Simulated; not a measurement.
# GeCl (quartet): wave-function methods side by side, cc-pVDZ, part 2 of 2

Gaussian basis; cc-pVDZ, core rule «outside noble gas», up to 19 orbitals frozen. The steps go on from the part before.

### 9 CCSDTQ on ROHF

Contents of in.yaml:

```yaml
crystal:
  periodic: [false, false, false]
  atoms:
    - {symbol: Ge, position_ang: [0.000000, 0.000000, 0.000000]}
    - {symbol: Cl, position_ang: [0.000000, 0.000000, 2.178600]}
basis:
  gaussian: {orbitals: cc-pVDZ}
magnetization: {spin_polarized: false, initial_magnetization: 3}
correlation: {method: ccsdtq, electrons: outside_noble_gas}
```

Command:

```sh
dft run in.yaml --threads 2 --pin off --events-out ev --progress --plain --max-ram 24576MiB --backend cuda --devices 0, --max-vram 18GiB
```

Log, shortened:

```text
Functional definition: HF
  name "HF"
  cite "Fock, Z. Phys. 61, 126 (1930) doi:10.1007/BF01340294"
  parent pbe
[...]
866 factors; integrals over basis functions are off by at most 1.4e-7 eV
[...]
mean field -68974.38168050 eV, -2534.7617742433 hartree, gradient 2.4e-6 eV, S^2 3.750000; 4 other end points of the search recorded, 0 dependent functions left out
[...]
determinant -68974.38168050 eV, -2534.7617742433 hartree, with singles and doubles -68979.60841060 eV, -2534.9538530317 hartree
determinant -68972.56079716 eV, -2534.6948580146 hartree, with singles and doubles -68977.97079637 eV, -2534.8936718187 hartree
determinant -68971.00272422 eV, -2534.6375998905 hartree, with singles and doubles -68976.47172931 eV, -2534.8385821204 hartree
19 core orbitals not correlated: weight in the atoms' cores, before any rotation towards them, 0.999 or more for the frozen orbitals, at most 0.001 for the correlated occupied ones
reference -68974.38168050 eV, -2534.7617742433 hartree; 7, 4 occupied and 19, 22 virtual orbitals, 866 factors
second order -4.61924209 eV of doubles, -0.03080787 eV of singles
cycle   1  -5.02750397 eV  change   -3.8e-1 eV  update   6.8e-2
[...]
cycle  19  -5.38814295 eV  change    3.4e-7 eV  update   7.2e-7
Total energy: -68979.76982345 eV, -2534.9597848446 hartree
```

Wall time 38 s (1 × H100 (card shared with other runs) with 2 threads of AMD EPYC 7R13, shared host); peak host memory 0.89 GiB.

From the report: correlation -5.3881 eV; T1 0.030; largest double amplitude 0.08.

### 10 CCSDTQ on UHF

Changes to in.yaml since step 9:

```diff
@@ -7,3 +7,3 @@
   gaussian: {orbitals: cc-pVDZ}
-magnetization: {spin_polarized: false, initial_magnetization: 3}
+magnetization: {spin_polarized: true, initial_magnetization: 3}
 correlation: {method: ccsdtq, electrons: outside_noble_gas}
```

The command is unchanged.

Log, shortened:

```text
Functional definition: HF
  name "HF"
  cite "Fock, Z. Phys. 61, 126 (1930) doi:10.1007/BF01340294"
  parent pbe
[...]
866 factors; integrals over basis functions are off by at most 1.4e-7 eV
[...]
mean field -68974.46437171 eV, -2534.7648130894 hartree, gradient 7.8e-6 eV, S^2 3.759007; 6 other end points of the search recorded, 0 dependent functions left out
determinant -68974.46437171 eV, -2534.7648130894 hartree, with singles and doubles -68979.63279125 eV, -2534.9547490038 hartree
determinant -68972.80909949 eV, -2534.7039829572 hartree, with singles and doubles -68977.98353294 eV, -2534.8941398790 hartree
determinant -68971.14758638 eV, -2534.6429234767 hartree, with singles and doubles -68976.48900580 eV, -2534.8392170199 hartree
19 core orbitals not correlated: weight in the atoms' cores, before any rotation towards them, 0.999 or more for the frozen orbitals, at most 0.001 for the correlated occupied ones
reference -68974.46437171 eV, -2534.7648130894 hartree; 7, 4 occupied and 19, 22 virtual orbitals, 866 factors
second order -4.59499722 eV of doubles, -0.00000000 eV of singles
cycle   1  -4.98370509 eV  change   -3.9e-1 eV  update   6.5e-2
[...]
cycle  18  -5.32588336 eV  change    6.0e-7 eV  update   1.2e-6
Total energy: -68979.79025508 eV, -2534.9605356930 hartree
```

It took 29 s on 1 × H100 (card shared with other runs) with 2 threads of AMD EPYC 7R13, shared host; peak host memory 0.88 GiB.

From the report: ⟨S²⟩ of the determinant 3.759 (pure quartet: 3.75); correlation -5.3259 eV; T1 0.023; largest double amplitude 0.08.

### 11 CASSCF and MRCISD+Q, 11 electrons in 8 orbitals

Contents of in.yaml:

```yaml
crystal:
  periodic: [false, false, false]
  atoms:
    - {symbol: Ge, position_ang: [0.000000, 0.000000, 0.000000]}
    - {symbol: Cl, position_ang: [0.000000, 0.000000, 2.178600]}
basis:
  gaussian: {orbitals: cc-pVDZ}
magnetization: {spin_polarized: false, initial_magnetization: 3}
correlation: {method: fic_mrcisd_q, electrons: outside_noble_gas, active_space: {window: {electrons: 11, orbitals: 8}, shells: [{species: Cl, l: s, shell: 3}, {species: Cl, l: p, shell: 3}, {species: Ge, l: s, shell: 4}, {species: Ge, l: p, shell: 4}]}}
```

Command:

```sh
dft run in.yaml --threads 1 --pin off --events-out ev --progress --plain --max-ram 4096MiB --backend cpu
```

Log, shortened:

```text
Functional definition: HF
  name "HF"
  cite "Fock, Z. Phys. 61, 126 (1930) doi:10.1007/BF01340294"
  parent pbe
[...]
866 factors; integrals over basis functions are off by at most 1.4e-7 eV
[...]
mean field -68974.38168050 eV, -2534.7617742433 hartree, gradient 2.4e-6 eV, S^2 3.750000; 3 other end points of the search recorded, 0 dependent functions left out
reference -68974.38168050 eV, -2534.7617742433 hartree; 26, 23 occupied and 19, 22 virtual orbitals, 866 factors
state -68974.89586927 eV, -2534.7806703322 hartree
contracted CI cycle   1: correlation 0.00000000 eV, 0.0000000000 hartree, residual 1.74e1 eV
contracted CI cycle   2: correlation -4.34460278 eV, -0.1596612071 hartree, residual 2.99e0 eV
contracted CI cycle   3: correlation -4.49052103 eV, -0.1650236041 hartree, residual 6.35e-1 eV
contracted CI cycle   4: correlation -4.49741770 eV, -0.1652770522 hartree, residual 1.41e-1 eV
contracted CI cycle   5: correlation -4.49773996 eV, -0.1652888950 hartree, residual 2.98e-2 eV
contracted CI cycle   6: correlation -4.49775448 eV, -0.1652894284 hartree, residual 5.85e-3 eV
contracted CI cycle   7: correlation -4.49775509 eV, -0.1652894507 hartree, residual 1.28e-3 eV
contracted CI cycle   8: correlation -4.49775511 eV, -0.1652894517 hartree, residual 2.78e-4 eV
state -68974.89586927 eV, -2534.7806703322 hartree; corrected -68979.72916061 eV, -2534.9582905126 hartree
Total energy: -68979.72916061 eV, -2534.9582905126 hartree
Checks for a lower state left out: starts, orbital_swaps
```

Run time: 3.1 s. Hardware: 1 thread of AMD EPYC 7R13, shared host.

From the report: 160 determinants; active occupations 2.00, 2.00, 2.00, 1.97, 1.00, 1.00, 1.00, 0.03.

### 12 CASSCF and NEVPT2, 11 electrons in 8 orbitals

Contents of in.yaml:

```yaml
crystal:
  periodic: [false, false, false]
  atoms:
    - {symbol: Ge, position_ang: [0.000000, 0.000000, 0.000000]}
    - {symbol: Cl, position_ang: [0.000000, 0.000000, 2.178600]}
basis:
  gaussian: {orbitals: cc-pVDZ}
magnetization: {spin_polarized: false, initial_magnetization: 3}
correlation: {method: sc_nevpt2, electrons: outside_noble_gas, active_space: {window: {electrons: 11, orbitals: 8}, shells: [{species: Cl, l: s, shell: 3}, {species: Cl, l: p, shell: 3}, {species: Ge, l: s, shell: 4}, {species: Ge, l: p, shell: 4}]}}
```

Same command.

Log:

```text
Functional definition: HF
  name "HF"
  cite "Fock, Z. Phys. 61, 126 (1930) doi:10.1007/BF01340294"
  parent pbe
  exchange = exact_x
  correlation = 0
866 factors; integrals over basis functions are off by at most 1.4e-7 eV
mean field evaluation 1: about -68973.4632 eV, gradient 7.7e0 eV
mean field evaluation 2: about -68973.4668 eV, gradient 7.7e0 eV
mean field evaluation 4: about -68974.2704 eV, gradient 2.0e0 eV
mean field evaluation 8: about -68974.3816 eV, gradient 7.7e-2 eV
mean field evaluation 16: about -68972.5608 eV, gradient 4.5e-2 eV
mean field -68974.38168050 eV, -2534.7617742433 hartree, gradient 2.4e-6 eV, S^2 3.750000; 3 other end points of the search recorded, 0 dependent functions left out
reference -68974.38168050 eV, -2534.7617742433 hartree; 26, 23 occupied and 19, 22 virtual orbitals, 866 factors
state -68974.89586927 eV, -2534.7806703322 hartree
state -68974.89586927 eV, -2534.7806703322 hartree; corrected -68978.70083727 eV, -2534.9205003269 hartree
Total energy: -68978.70083727 eV, -2534.9205003269 hartree
Checks for a lower state left out: starts, orbital_swaps
```

Wall time 2.5 s (1 thread of AMD EPYC 7R13, shared host).

From the report: 160 determinants; active occupations 2.00, 2.00, 2.00, 1.97, 1.00, 1.00, 1.00, 0.03.

### 13 How many determinants matter

Natural occupations of the CASSCF valence state about the gap (report; correlated orbitals 3 to 8): 1.997, 1.974, 1.003, 1.002, 1.002, 0.025. The count of effectively unpaired electrons, Σ n²(2 − n)², is 3.01; a single determinant of this spin has 3.

### 14 The ladder

The yardstick is UCCSDTQ, where the cluster series has nearly closed. Rows without a time come out of other runs: HF, MP2 and CCSD of CCSD(T), CCSDT of CCSDT(Q), CASSCF and MRCISD of the multireference runs. The times of RCCSD(T), UCCSD(T) include forces.

Differences are taken before rounding.

| method | energy from the lowest RHF (kcal/mol) | from UCCSDTQ (kcal/mol) | time |
| --- | --- | --- | --- |
| RHF | 0.00 | +124.73 |  |
| UHF | -1.91 | +122.82 |  |
| RMP2 | -107.23 | +17.50 |  |
| UMP2 | -107.87 | +16.86 |  |
| CISD | -113.80 | +10.93 | 3.8 s |
| RCCSD | -120.55 | +4.18 |  |
| UCCSD | -121.11 | +3.61 |  |
| RCCSD(T) | -123.56 | +1.17 | 4 s |
| UCCSD(T) | -124.03 | +0.70 | 4.7 s |
| BCCD(T) | -123.53 | +1.20 | 3.5 s |
| RCCSDT | -123.98 | +0.75 |  |
| UCCSDT | -124.46 | +0.27 |  |
| RCCSDT(Q) | -124.25 | +0.48 | 10 s |
| UCCSDT(Q) | -124.74 | -0.01 | 9 s |
| RCCSDTQ | -124.26 | +0.47 | 38 s (GPU) |
| UCCSDTQ | -124.73 | 0 | 29 s (GPU) |
| CASSCF valence | -11.86 | +112.87 |  |
| NEVPT2 valence | -99.61 | +25.12 | 2.5 s |
| MRCISD valence | -115.58 | +9.15 |  |
| MRCISD+Q valence | -123.32 | +1.41 | 3.1 s |

Some runs used a GPU and others CPU threads alone; cost is compared among the CPU runs only.

Among the levels timed on like hardware, those that no quicker one beats, quickest first: NEVPT2 valence (2.5 s, +25.12 kcal/mol); MRCISD+Q valence (3.1 s, +1.41 kcal/mol); BCCD(T) (3.5 s, +1.20 kcal/mol); RCCSD(T) (4 s, +1.17 kcal/mol); UCCSD(T) (4.7 s, +0.70 kcal/mol); UCCSDT(Q) (9 s, -0.01 kcal/mol).

### 15 What came out

What follows sums up all 2 parts.

| quantity | value |
| --- | --- |
| UCCSDTQ below the RHF energy | -5.4087 eV |
| RMP2 from UCCSDTQ | +17.50 kcal/mol |
| UMP2 from UCCSDTQ | +16.86 kcal/mol |
| RCCSD from UCCSDTQ | +4.18 kcal/mol |
| RCCSD(T) from UCCSDTQ | +1.17 kcal/mol |
| UCCSD(T) from UCCSDTQ | +0.70 kcal/mol |
| RCCSDT(Q) from UCCSDTQ | +0.48 kcal/mol |
| UCCSDT(Q) from UCCSDTQ | -0.01 kcal/mol |
| NEVPT2 valence from UCCSDTQ | +25.12 kcal/mol |
| MRCISD+Q valence from UCCSDTQ | +1.41 kcal/mol |
| levels within 1 kcal/mol (43 meV) | UCCSD(T), RCCSDT, UCCSDT, RCCSDT(Q), UCCSDT(Q), RCCSDTQ |
| T1 diagnostic | 0.028 |
| effectively unpaired electrons | 3.01 |

What this shows: RCCSD(T) lands +1.17 kcal/mol from the yardstick (0.9 % of the correlation energy). CCSD(T) misses by +1.17 kcal/mol on the restricted determinant and by +0.70 kcal/mol on the unrestricted one; the two need not hold the same state or core. One determinant dominates. Of the multireference levels listed MRCISD+Q valence comes nearest in total energy (+1.41 kcal/mol), which doesn't show that its space is the better one. These misses are within one basis, not against nature; the frozen cores of restricted and unrestricted runs differ, which can shift their rows.

For cost: UCCSDT(Q) gets within 0.01 kcal/mol in 9 s; the quickest level in the cost chart, NEVPT2 valence, takes 2.5 s and misses by 25.12 kcal/mol.
